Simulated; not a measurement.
# BeH2: properties of a relaxed candidate

The task, for BeH2: see how the gap depends on the functional.

Program: an electronic-structure code. Level of theory: DFT PBE, scalar-relativistic, plane waves, PAW, unless a step names another level. These are calculated values, not measurements.

2 further runs of the same task are left out: 2 set aside as unsound or not needed.

### Step 1. Starting point

The structure is tetragonal, space group P4_2/mcm (No. 132). Conventional cell: a = 7.183 Å, b = 7.183 Å, c = 4.636 Å, α = 90.00°, β = 90.00°, γ = 90.00°. Be (site symmetry m) has 4 H at 1.43 to 1.50 Å as nearest neighbours. Around H (site symmetry 2/m) lie 2 Be at 1.43 Å. H (site symmetry 2) has 2 Be at 1.43 Å as nearest neighbours. Around H (site symmetry m2m) lie 2 Be at 1.50 Å.

Structure file:

```xyz
24
Lattice="7.1830 0.0000 0.0000 0.0000 7.1830 0.0000 0.0000 0.0000 4.6363" Properties=species:S:1:pos:R:3 pbc="T T T"
Be    2.2549    6.6685    2.3182
Be    4.9281    6.6685    0.0000
Be    4.9281    0.5145    2.3182
Be    6.6685    4.9281    0.0000
Be    6.6685    2.2549    2.3182
Be    2.2549    0.5145    0.0000
Be    0.5145    2.2549    0.0000
Be    0.5145    4.9281    2.3182
H     3.5915    0.0000    2.3182
H     1.5938    0.0000    1.1591
H     1.5938    0.0000    3.4773
H     1.9925    5.1905    2.3182
H     5.5892    0.0000    3.4773
H     5.5892    0.0000    1.1591
H     5.1905    5.1905    0.0000
H     3.5915    0.0000    0.0000
H     5.1905    1.9925    2.3182
H     0.0000    3.5915    0.0000
H     0.0000    5.5892    3.4773
H     0.0000    5.5892    1.1591
H     0.0000    1.5938    1.1591
H     0.0000    1.5938    3.4773
H     0.0000    3.5915    2.3182
H     1.9925    1.9925    0.0000
```

The cell was relaxed beforehand at this level, from a generated guess; it needn't be the stable form of this composition. At a tolerance of 0.02 Å it has space group P4_2/mcm (No. 132); it has 9.97 Å³/atom, an uncorrected energy of +0.04 eV/atom over the elements and, on its mesh, gap 3.60 eV.

### Step 2. The same geometry with LDA

Input file input.yaml:

```yaml
crystal:
  lattice:
    - [7.1830283438, 0.0, 0.0]
    - [0.0, 7.1830283438, 0.0]
    - [0.0, 0.0, 4.6363369409]
  atoms:
    - { symbol: Be, position: [0.3139183418, 0.9283739879, 0.5] }
    - { symbol: Be, position: [0.6860816582, 0.9283739879, 0.0] }
    - { symbol: Be, position: [0.6860816582, 0.0716260121, 0.5] }
    - { symbol: Be, position: [0.9283739879, 0.6860816582, 0.0] }
    - { symbol: Be, position: [0.9283739879, 0.3139183418, 0.5] }
    - { symbol: Be, position: [0.3139183418, 0.0716260121, 0.0] }
    - { symbol: Be, position: [0.0716260121, 0.3139183418, 0.0] }
    - { symbol: Be, position: [0.0716260121, 0.6860816582, 0.5] }
    - { symbol: H, position: [0.5, 0.0, 0.5] }
    - { symbol: H, position: [0.2218869242, 0.0, 0.25] }
    - { symbol: H, position: [0.2218869242, 0.0, 0.75] }
    - { symbol: H, position: [0.2773913195, 0.7226086805, 0.5] }
    - { symbol: H, position: [0.7781130758, 0.0, 0.75] }
    - { symbol: H, position: [0.7781130758, 0.0, 0.25] }
    - { symbol: H, position: [0.7226086805, 0.7226086805, 0.0] }
    - { symbol: H, position: [0.5, 0.0, 0.0] }
    - { symbol: H, position: [0.7226086805, 0.2773913195, 0.5] }
    - { symbol: H, position: [0.0, 0.5, 0.0] }
    - { symbol: H, position: [0.0, 0.7781130758, 0.75] }
    - { symbol: H, position: [0.0, 0.7781130758, 0.25] }
    - { symbol: H, position: [0.0, 0.2218869242, 0.25] }
    - { symbol: H, position: [0.0, 0.2218869242, 0.75] }
    - { symbol: H, position: [0.0, 0.5, 0.5] }
    - { symbol: H, position: [0.2773913195, 0.2773913195, 0.0] }
basis:
  ecutwfc: 420
kpoints:
  mp_grid: { grid: [4, 4, 6] }
  band_path:
    path:
      - [[0.0, 0.0, 0.0], [0.0, 0.5, 0.0], [0.5, 0.5, 0.0], [0.0, 0.0, 0.0], [0.0, 0.0, 0.5], [0.0, 0.5, 0.5], [0.5, 0.5, 0.5], [0.0, 0.0, 0.5]]
      - [[0.0, 0.5, 0.0], [0.0, 0.5, 0.5]]
      - [[0.5, 0.5, 0.0], [0.5, 0.5, 0.5]]
    npoints: 10
hamiltonian:
  xc: lda
scf:
  occupations: { method: gaussian, width: 0.02 }
  n_extra_bands: 60
output:
  forces: true
  stress: true
  eigenvalues: true
  populations: true
  dos: { projected: true, de: 0.02, nscf_kmesh: { grid: [6, 6, 9] } }
  bader: false
  write_density: true
  write_potential: true
  elf: true
  volumetric_format: npy
```

On the command line:

```bash
$ dft run input.yaml --threads 1 --pin off --max-ram 2560MiB --backend cpu --events-out ev --progress --plain --runs-dir out
```

The log of the run:

```text
Warning: RAYON_NUM_THREADS=1 ignored (pool sized by the plan → 1); use --threads N
scf.n_extra_bands = 60 over 16 filled bands (N_el = 32.0): the run solves 76 bands
Engine: dft, x86_64-unknown-linux-gnu
Pseudopotentials: kind: paw
Pseudopotential: Be, paw, valence charge 2, recommended cutoff 420 eV (normal), Be.paw
Pseudopotential: H, paw, valence charge 1, recommended cutoff 420 eV (normal), H.paw
Functional definition: SPW92
  exchange = slater_x
  correlation = pw_c
Crystal: 24 atoms, lattice volume = 239.216 Å³
Basis set: ecut = 420 eV, 4647 PW (Γ)
Bands: 76, of which v1, the nominal top of the filled ones, is band 16 counted from 1 (15 counted from 0)
Symmetry: 16 space group operations
Space group: P42/mcm (ITA 132), of the structure as read, at distance tolerance 6.2e-5 Å
k-points: 24 of 96
Non-local potential: Be, projectors of the file, l = 0: 2, l = 1: 2, l = 2: 1
Non-local potential: H, projectors of the file, l = 0: 2, l = 1: 1
PAW form: soft (Blöchl's): semilocal exchange-correlation on the pseudo side does not see the compensation charge
PAW frozen core: Be, regenerated for the run's functional, and the local potential with it (the file was generated under x = pbe(κ = 0.804, μ = 0.2195149727645171), c = pbe(β = 0.06672455060314922))
PAW one-centre angular grid: Be, 110 points (default); XC on 64 Gauss nodes
PAW one-centre angular grid: H, 110 points (default); XC on 64 Gauss nodes
Initial density: superposition of atomic densities (neutral atoms: chi_scale 0, normalization atom), corrected by the library's trained network
Initial wavefunctions: pseudopotential atomic-orbital guess
Functional: x = slater, c = lda
SCF iter   1: F=—  HF=-954.246983 eV  |F-HF|=—  |Δ(HF+E_count)|=         —  Δρ=9.95e-3  dr2=1.83e-1  ethr=1.77e-3  ⟨swp⟩=5.9  Hψ=9337  notcnv=0  defer=419
preconditioner: auto → Resta (q_TF=auto, 1.951 Å⁻¹)  ε∞=1.7  [insulator: Δε(μ)=3.157 eV  Ē_g=16.100 eV  σ=0.020 eV  W_gap=1.00  n_scr=30 (ndim 8)  ℏωp=13.6 eV  f_vac=0.150  D(μ)=0.00/eV (n_scr^D=0)  ε∞_Penn≈1.7  vacuum switching on, ρ_ref=1.9e-2 e/Å³]
SCF iter   2: F=—  HF=-954.211905 eV  |F-HF|=—  |Δ(HF+E_count)|=   3.51e-2  Δρ=4.13e-3  dr2=3.54e-2  ethr=5.72e-4  ⟨swp⟩=2.0  Hψ=2244  notcnv=0  defer=1173
SCF iter   3: F=—  HF=-954.205909 eV  |F-HF|=—  |Δ(HF+E_count)|=   6.00e-3  Δρ=3.37e-4  dr2=2.62e-4  ethr=1.11e-4  ⟨swp⟩=2.5  Hψ=1019  notcnv=0  defer=1288
SCF iter   4: F=—  HF=-954.206025 eV  |F-HF|=—  |Δ(HF+E_count)|=   1.16e-4  Δρ=9.31e-5  dr2=2.28e-5  ethr=8.19e-7  ⟨swp⟩=2.6  Hψ=856  notcnv=0  defer=1288
SCF iter   5: F=—  HF=-954.205979 eV  |F-HF|=—  |Δ(HF+E_count)|=   4.63e-5  Δρ=8.38e-6  dr2=2.89e-7  ethr=7.13e-8  ⟨swp⟩=2.3  Hψ=804  notcnv=0  defer=1288
SCF iter   6: F=-954.205979 eV  HF=-954.205979 eV  |F-HF|=5.83e-9  |Δ(HF+E_count)|=   2.95e-8  Δρ=1.76e-6  dr2=4.00e-9  ethr=3.13e-10  ⟨swp⟩=17.2  Hψ=13858  notcnv=0
SCF 1 converged in 6 iterations: F = -954.205979 eV  dr2 = 4.00e-9
NSCF: frozen V_eff on 93 k-points
NSCF: frozen V_eff on 50 k-points
SCF converged after 6 iterations
Free energy (F): -954.205979 eV
Harris-Foulkes:  -954.205979 eV  (|F-HF|=5.83e-9)
Internal energy: -954.205979 eV  (E = F + TS)
E sigma→0 (E₀):  -954.205979 eV
Fermi energy:    -0.330641 eV
--- Per-component energies (eV) ---
  E_band       = -157.583173
  E_kinetic    = 372.927749
  E_local      = -649.899028  (includes V_loc(G=0)·N_el)
  E_nonlocal   = 62.908378
  E_hartree    = 210.125342
  E_xc         = -290.403875
  E_vxc        = -341.135762  (∫ρ·V_xc dr)
  E_paw        = -448.822744  (= ΣΔE_a)
  E_vpaw       = -22.615098  (= ΣTr[D̂ρ^β])
  E_aug_tail   = -0.020133  (compensation charges beyond the density's cutoff)
  E_ewald      = -211.263964
  E_core_change = 0.242297  (= ΣΔE_core)
  E_smearing   = -0.000000  (= −TS)
  E_closure    = -0.000000  (closes the sum)
  Σ components = -954.205979   (vs F -954.205979, Δ=0.00e0)
--- Forces (eV/Å), atoms counted from 1 ---
  atom   1  Be     0.01002095    -0.00492112     0.00000000
  atom   2  Be    -0.01002095    -0.00492112     0.00000000
  atom   3  Be    -0.01002095     0.00492112     0.00000000
  atom   4  Be    -0.00492112    -0.01002095     0.00000000
  atom   5  Be    -0.00492112     0.01002095     0.00000000
  atom   6  Be     0.01002095     0.00492112     0.00000000
  atom   7  Be     0.00492112     0.01002095     0.00000000
  atom   8  Be     0.00492112    -0.01002095     0.00000000
  atom   9  H      0.00000000     0.00000000     0.00000000
  atom  10  H     -0.06663920     0.00000000     0.00000000
  atom  11  H     -0.06663920     0.00000000     0.00000000
  atom  12  H     -0.02155186     0.02155186     0.00000000
  atom  13  H      0.06663920     0.00000000    -0.00000000
  atom  14  H      0.06663920    -0.00000000     0.00000000
  atom  15  H      0.02155186     0.02155186     0.00000000
  atom  16  H      0.00000000    -0.00000000     0.00000000
  atom  17  H      0.02155186    -0.02155186     0.00000000
  atom  18  H      0.00000000    -0.00000000     0.00000000
  atom  19  H      0.00000000     0.06663920    -0.00000000
  atom  20  H      0.00000000     0.06663920     0.00000000
  atom  21  H      0.00000000    -0.06663920     0.00000000
  atom  22  H      0.00000000    -0.06663920     0.00000000
  atom  23  H      0.00000000     0.00000000     0.00000000
  atom  24  H     -0.02155186    -0.02155186     0.00000000
  max |Σ_I F_I| component: 4.86e-17 eV/Å
--- Stress (GPa, compression-positive) ---
       -1.516617       0.000000       0.000000
        0.000000      -1.516617       0.000000
        0.000000       0.000000      -1.939251
  P = ⅓ Tr σ = -1.6575 GPa (-16.575 kbar)
--- Band table (eV; the first three rows and the last of 24) ---
  k-point 0: bands = ["-9.1291", "-7.6764", "-7.0427", "-7.0427", "-5.7012", "-5.1206", "-4.9895", "-3.8406", "-3.8406", "-3.6729", "-3.6708", "-3.6708", "-3.2224", "-3.2007", "-3.1810", "-2.7892", "2.1892", "2.1892", "2.2373", "3.1690", "3.1690", "4.4149", "4.4608", "5.3112", "5.3826", "5.3826", "5.5036", "5.8552", "6.1617", "6.1617", "6.1872", "6.7153", "6.7953", "7.6370", "7.6370", "7.6901", "9.1197", "9.1197", "9.4626", "9.9511", "10.0669", "10.0669", "10.3528", "10.3528", "10.7973", "10.8792", "11.4421", "11.4421", "12.6798", "12.8810", "12.9710", "13.2867", "13.2867", "13.4885", "13.9919", "13.9987", "13.9987", "14.1630", "14.3963", "15.0790", "15.2331", "15.2331", "15.7000", "16.0826", "17.0368", "17.0368", "17.1593", "17.4982", "17.5068", "17.7379", "18.3673", "18.3673", "19.1914", "19.1914", "19.2561", "19.3384"]
  k-point 1: bands = ["-8.9839", "-7.5317", "-6.9307", "-6.9307", "-5.9132", "-5.5528", "-4.6081", "-4.3483", "-4.2262", "-4.2262", "-3.7025", "-3.5417", "-3.5417", "-3.2206", "-2.6902", "-2.2946", "2.3036", "2.3679", "2.3679", "3.2798", "3.2798", "3.9318", "4.9935", "5.2858", "5.3451", "5.3451", "5.8426", "5.8895", "6.2087", "6.3071", "6.3071", "6.5464", "7.3198", "7.4681", "7.4681", "8.7066", "9.2242", "9.2242", "9.2847", "9.4204", "9.4204", "9.5816", "10.8274", "10.9630", "10.9630", "11.4098", "11.6256", "11.6256", "12.0487", "12.2422", "12.6282", "12.9357", "12.9498", "12.9498", "12.9939", "13.7090", "13.9597", "13.9597", "15.1226", "15.7977", "15.7977", "15.9338", "16.1234", "16.3360", "16.3360", "16.4797", "17.0963", "17.3830", "18.0057", "18.0709", "18.2945", "18.3682", "18.3682", "18.9824", "19.2527", "19.2527"]
  k-point 2: bands = ["-8.5532", "-7.1017", "-6.9368", "-6.6322", "-6.6322", "-5.4614", "-5.1262", "-4.8678", "-4.8678", "-4.3674", "-3.8025", "-3.6235", "-3.4418", "-3.4418", "-2.4216", "-1.9376", "2.4637", "2.4637", "2.9488", "3.4367", "3.5867", "3.5867", "4.8764", "5.5808", "5.6665", "5.6665", "6.1422", "6.2080", "6.4923", "6.4923", "6.7872", "7.2484", "7.2484", "7.4239", "8.2998", "8.7489", "8.8326", "8.8326", "8.9173", "9.6159", "9.7916", "9.7916", "10.2513", "10.2513", "10.3863", "11.0723", "11.2059", "11.4230", "11.4230", "11.5782", "12.1088", "12.5056", "13.0743", "13.5677", "13.5677", "14.1367", "14.1367", "14.4112", "14.9909", "15.4361", "15.4394", "15.4394", "15.8513", "17.0082", "17.1394", "17.1394", "17.1738", "17.7989", "17.9365", "18.0794", "18.4023", "18.4023", "18.4128", "18.6171", "19.0864", "19.0864"]
  k-point 23: bands = ["-7.2974", "-7.2974", "-7.1679", "-7.1679", "-6.8320", "-6.8320", "-4.3941", "-4.3941", "-4.2633", "-4.2633", "-3.9164", "-3.9164", "-3.1895", "-3.1895", "-2.8781", "-2.8781", "2.7187", "2.7187", "3.1741", "3.1741", "4.3282", "4.3282", "5.3219", "5.3219", "5.3712", "5.3712", "5.5875", "5.5875", "6.9541", "6.9541", "7.1173", "7.1173", "7.2006", "7.2006", "7.3600", "7.3600", "8.9982", "8.9982", "9.1259", "9.1259", "9.2455", "9.2455", "11.2214", "11.2214", "11.4052", "11.4052", "11.8044", "11.8044", "12.6832", "12.6832", "13.1697", "13.1697", "13.7749", "13.7749", "13.9003", "13.9003", "14.0080", "14.0080", "14.5700", "14.5700", "15.8948", "15.8948", "16.3860", "16.3860", "16.4498", "16.4498", "16.9786", "16.9786", "17.0638", "17.0638", "17.3634", "17.3634", "18.0329", "18.0329", "18.3076", "18.3076"]
--- Löwdin populations: 24 sites ---
  site symbol       q [e]
     0     Be      0.5368
     1     Be      0.5368
     2     Be      0.5368
     3     Be      0.5368
     4     Be      0.5368
     5     Be      0.5368
     6     Be      0.5368
     7     Be      0.5368
     8      H      1.6604
     9      H      1.6226
    10      H      1.6226
    11      H      1.5703
    12      H      1.6226
    13      H      1.6226
    14      H      1.5703
    15      H      1.6604
    16      H      1.5703
    17      H      1.6604
    18      H      1.6226
    19      H      1.6226
    20      H      1.6226
    21      H      1.6226
    22      H      1.6604
    23      H      1.5703
  spilling = 0.056326 (of n_electrons = 32.000000)
```

It took 51 s on 1 thread of INTEL XEON PLATINUM 8581C at 2.10GHz (Emerald Rapids), shared host; peak memory 1.1 GiB.

By site:

```
atom  Löwdin electrons
 Be1              0.54
 Be2              0.54
 Be3              0.54
 Be4              0.54
 Be5              0.54
 Be6              0.54
 Be7              0.54
 Be8              0.54
  H9              1.66
 H10              1.62
 H11              1.62
 H12              1.57
 H13              1.62
 H14              1.62
 H15              1.57
 H16              1.66
 H17              1.57
 H18              1.66
 H19              1.62
 H20              1.62
 H21              1.62
 H22              1.62
 H23              1.66
 H24              1.57
```

The Löwdin counts miss 1.80 of the 32 electrons, which the atomic orbitals do not span, so they are no charges.

bands.tsv at the labelled points (eV, zero at the valence-band top; the bands nearest the gap):

| point | band 13 | band 14 | band 15 | band 16 | band 17 | band 18 | band 19 | band 20 |
| --- | --- | --- | --- | --- | --- | --- | --- | --- |
| Γ | -1.29 | -1.27 | -1.25 | -0.85 | 4.12 | 4.12 | 4.17 | 5.10 |
| X | -1.52 | -1.29 | -1.07 | -0.97 | 3.44 | 4.15 | 5.10 | 5.25 |
| M | -1.51 | -1.04 | -1.04 | -0.71 | 3.21 | 3.72 | 4.35 | 6.06 |
| Γ | -1.29 | -1.27 | -1.25 | -0.85 | 4.12 | 4.12 | 4.17 | 5.10 |
| Z | -1.47 | -1.47 | -0.15 | -0.15 | 4.36 | 4.36 | 5.22 | 5.22 |
| R | -1.07 | -1.07 | -0.85 | -0.85 | 5.08 | 5.08 | 5.17 | 5.17 |
| A | -1.25 | -1.25 | -0.94 | -0.94 | 4.65 | 4.65 | 5.11 | 5.11 |
| Z | -1.47 | -1.47 | -0.15 | -0.15 | 4.36 | 4.36 | 5.22 | 5.22 |
| X | -1.52 | -1.29 | -1.07 | -0.97 | 3.44 | 4.15 | 5.10 | 5.25 |
| R | -1.07 | -1.07 | -0.85 | -0.85 | 5.08 | 5.08 | 5.17 | 5.17 |
| M | -1.51 | -1.04 | -1.04 | -0.71 | 3.21 | 3.72 | 4.35 | 6.06 |
| A | -1.25 | -1.25 | -0.94 | -0.94 | 4.65 | 4.65 | 5.11 | 5.11 |

Highest filled and lowest empty level along the path:

```
distance (1/Å)  highest filled (eV)  lowest empty (eV)
          0.00                -0.85               4.12
          0.17                -1.04               3.72
          0.35                -0.99               3.48
          0.52                -0.94               3.42
          0.70                -0.79               3.29
          0.87                -0.71               3.21
          1.12                -0.86               3.39
          1.37                -0.95               3.83
          1.63                -0.67               4.17
          1.90                -0.02               4.40
          2.17                -0.15               4.36
          2.35                -0.31               4.52
          2.52                -0.70               4.94
          2.70                -0.88               5.02
          2.87                -0.95               4.78
          3.05                -0.94               4.65
          3.29                -0.72               4.78
          3.54                -0.23               4.41
          3.73                -0.87               3.48
          4.00                -0.44               4.21
          4.27                -0.72               5.01
          4.48                -0.79               3.41
          4.75                -0.84               4.27
          5.02                -0.94               4.65
```

States per cell in windows of 1 eV, from dos.tsv and pdos.tsv (zero at the valence-band top):

```csv
from,to,total,Be 2s,H 1s
-8,-7,0.18,0.07,0.10
-7,-6,2.43,0.89,1.49
-6,-5,3.23,1.07,2.09
-5,-4,3.46,0.93,2.43
-4,-3,4.25,0.69,3.34
-3,-2,6.01,0.35,5.18
-2,-1,9.06,0.25,8.16
-1,0,3.40,0.05,3.09
0,1,0.00,0.00,0.00
1,2,0.00,0.00,0.00
2,3,0.00,0.00,0.00
3,4,0.92,0.19,0.04
4,5,4.63,0.80,0.17
5,6,5.36,1.08,0.30
6,7,5.10,0.64,0.23
7,8,7.44,1.16,0.38
8,9,7.01,1.04,0.34
```

Density in a lattice plane of the grid's cell (edges 7.18 and 7.18 Å, at 0.000 of the third edge), which holds Be and H.

Values in e/Å³, 12 rows by 12 columns:
```
0.03 0.03 0.05 0.09 0.09 0.17 0.38 0.31 0.07 0.17 0.11 0.04
0.11 0.05 0.02 0.02 0.02 0.03 0.06 0.12 0.30 0.36 0.17 0.11
0.21 0.09 0.02 0.01 0.00 0.01 0.02 0.08 0.58 1.21 0.36 0.17
0.18 0.09 0.02 0.00 0.00 0.00 0.01 0.04 0.28 0.58 0.30 0.07
0.51 0.17 0.03 0.01 0.00 0.00 0.00 0.01 0.04 0.08 0.12 0.31
2.07 0.38 0.06 0.02 0.01 0.00 0.00 0.00 0.01 0.02 0.06 0.38
0.51 0.31 0.12 0.08 0.04 0.01 0.00 0.00 0.00 0.01 0.03 0.17
0.18 0.07 0.30 0.58 0.28 0.04 0.01 0.00 0.00 0.00 0.02 0.09
0.21 0.17 0.36 1.21 0.58 0.08 0.02 0.01 0.00 0.01 0.02 0.09
0.11 0.11 0.17 0.36 0.30 0.12 0.06 0.03 0.02 0.02 0.02 0.05
0.03 0.04 0.11 0.17 0.07 0.31 0.38 0.17 0.09 0.09 0.05 0.03
0.01 0.03 0.11 0.21 0.18 0.51 2.07 0.51 0.18 0.21 0.11 0.03
```
Columns run along the first of these edges and rows up along the second, over one cell in 12 and 12 even steps from the bottom left corner. Atoms in the plane (fractional): Be at (0.69, 0.93), Be at (0.93, 0.69), Be at (0.31, 0.07), Be at (0.07, 0.31), H at (0.72, 0.72), H at (0.50, 0.00), H at (0.00, 0.50), H at (0.28, 0.28).

ELF in the same plane.

Ten even steps from '0' (0.00) to '9' (1.00):
```
000012211499999300011000
000001111279996100011000
110000000136642245653111
221000000001113799996211
121000000000027999998200
011000000000049999999100
121100000000059999996000
876310000000038999862257
999830000000003675322699
999841000000000000014899
999622357630000000003899
875226899983000000001367
100069999995000000000112
000199999994000000000011
100289999972000000000012
211269999731110000000012
111135654224663100000001
000011000169997211110000
000011000399999411221000
000122100599999500122100
```
Columns run along the first of these edges and rows up along the second, over one cell in 24 and 20 even steps from the bottom left corner. Atoms in the plane (fractional): Be at (0.69, 0.93), Be at (0.93, 0.69), Be at (0.31, 0.07), Be at (0.07, 0.31), H at (0.72, 0.72), H at (0.50, 0.00), H at (0.00, 0.50), H at (0.28, 0.28).

Both are smooth fields of the valence electrons: close to the nuclei they are not physical.

The highest ELF values outside the cores: 1.00 at H.

### Step 3. Comparison of the levels of theory

```
level  gap (eV)  pressure (GPa)  CPU time  against the first
  PBE      3.60             0.0      54 s                × 1
  LDA      3.21            -1.7      51 s             × 0.94
```

All at the geometry relaxed with the first.

### Step 4. Outcome

```
 quantity                          value
gap (LDA)  3.21 eV, indirect on the path
```

**Reading.** The gap runs from 3.21 eV with LDA to 3.60 eV with PBE. At this fixed cell LDA gives -1.7 GPa, so it would relax to a smaller volume.
